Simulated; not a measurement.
# SbAs: lattice vibrations and screening

The task, for SbAs: relax the cell, relax to small forces and stress, compute its response and get the zone-centre modes.

Program: an electronic-structure code. Level of theory: DFT PBE+D3(BJ), scalar-relativistic, plane waves, PAW. These are calculated values, not measurements.

1 further run of the same task is left out (set aside as unsound or not needed).

**Experimental background.**

From “Antimony arsenide: Chemical ordering in the compound SbAs”, 2012, arxiv:1210.1986, for a bulk crystal of SbAs at 300 K: lattice constant a 4.0655 ± 0.0007 Å; lattice constant c 10.889 ± 0.003 Å.

The runs below are set against these values where they give the same quantity.

## (1) The structure to begin with

Symmetry: R3m, No. 160, trigonal system. The conventional cell has a = 4.065 Å, b = 4.065 Å, c = 11.150 Å, α = 90.00°, β = 90.00°, γ = 120.00°. Sb (site symmetry 3m) is surrounded by 3 As at 2.73 Å. As (site symmetry 3m) is surrounded by 3 Sb at 2.73 Å.

Structure file:

```
Sb As
1.0
     2.03271    1.17359    3.71659
    -2.03271    1.17359    3.71659
     0.00000   -2.34718    3.71659
Sb As
1 1
Direct
  0.22910 0.22910 0.22910
  0.77090 0.77090 0.77090
```

Source of the structure: the Materials Project (structure only).

## (2) Probe: one point at the start

input.yaml

```yaml
crystal:
  lattice:
    - [2.0327141219, 1.1735880455, 3.7165943]
    - [-2.0327141219, 1.1735880455, 3.7165943]
    - [0.0, -2.3471760909, 3.7165943]
  atoms:
    - { symbol: Sb, position: [0.22909841, 0.22909841, 0.22909841] }
    - { symbol: As, position: [0.77089959, 0.77089959, 0.77089959] }
basis:
  ecutwfc: 420
kpoints:
  mp_grid: { grid: [6, 6, 6] }
hamiltonian:
  xc: pbe
  dispersion: d3bj
scf:
  occupations: { method: gaussian, width: 0.1 }
output:
  forces: true
  stress: true
  eigenvalues: true
```

Started as:

```bash
> dft run input.yaml --threads 1 --pin off --max-ram 2560MiB --backend cpu --events-out ev --progress --plain --runs-dir out
```

The program printed, cut to the lines that bear on the results:

```text
Warning: RAYON_NUM_THREADS=1 ignored (pool sized by the plan → 1); use --threads N
[...]
Pseudopotentials: kind: paw
Pseudopotential: Sb, paw, valence charge 15, recommended cutoff 420 eV (normal), Sb.paw
Pseudopotential: As, paw, valence charge 15, recommended cutoff 420 eV (normal), As.paw
Functional definition: PBE
[...]
Crystal: 2 atoms, lattice volume = 53.197 Å³
Basis set: ecut = 420 eV, 1027 PW (Γ), exchange–correlation on 60×60×60 points (8 copies of the dense FFT grid, shifted against one another)
Bands: 19, of which v1, the nominal top of the filled ones, is band 15 counted from 1 (14 counted from 0)
Symmetry: 6 space group operations
Space group: R3m (ITA 160), of the structure as read, at distance tolerance 3.8e-5 Å
[...]
SCF converged after 6 iterations
Free energy (F): -11341.539482 eV
[...]
E sigma→0 (E₀):  -11341.538637 eV
Entropy (-TS):   -0.001689 eV (-0.845 meV/atom)
Fermi energy:    9.839558 eV
[...]
--- Forces (eV/Å), atoms counted from 1 ---
  atom   1  Sb     0.00000000     0.00000000     0.11143509
  atom   2  As     0.00000000    -0.00000000    -0.11145236
[...]
--- Stress (GPa, compression-positive) ---
       -1.366142       0.000000      -0.000000
        0.000000      -1.366142      -0.000000
        0.000000      -0.000000      -2.328867
  P = ⅓ Tr σ = -1.6870 GPa (-16.870 kbar)
--- Band table (eV; the first three rows and the last of 32) ---
  k-point 0: bands = ["-26.0473", "-26.0473", "-26.0344", "-26.0344", "-26.0280", "-19.5194", "-19.5194", "-19.4881", "-19.4881", "-19.4809", "-3.6785", "4.3727", "7.6505", "8.0986", "8.0986", "11.7963", "12.7580", "12.7580", "15.9999"]
[...]
```

Run time: 3.1 s. Hardware: 1 thread of Intel Xeon Platinum 8488C (Sapphire Rapids), shared host; peak memory 0.41 GiB.

The probe gives pressure -1.7 GPa, largest force 0.11 eV/Å, gap on this mesh none (metal).

(Part 1 of 3 ends here.)
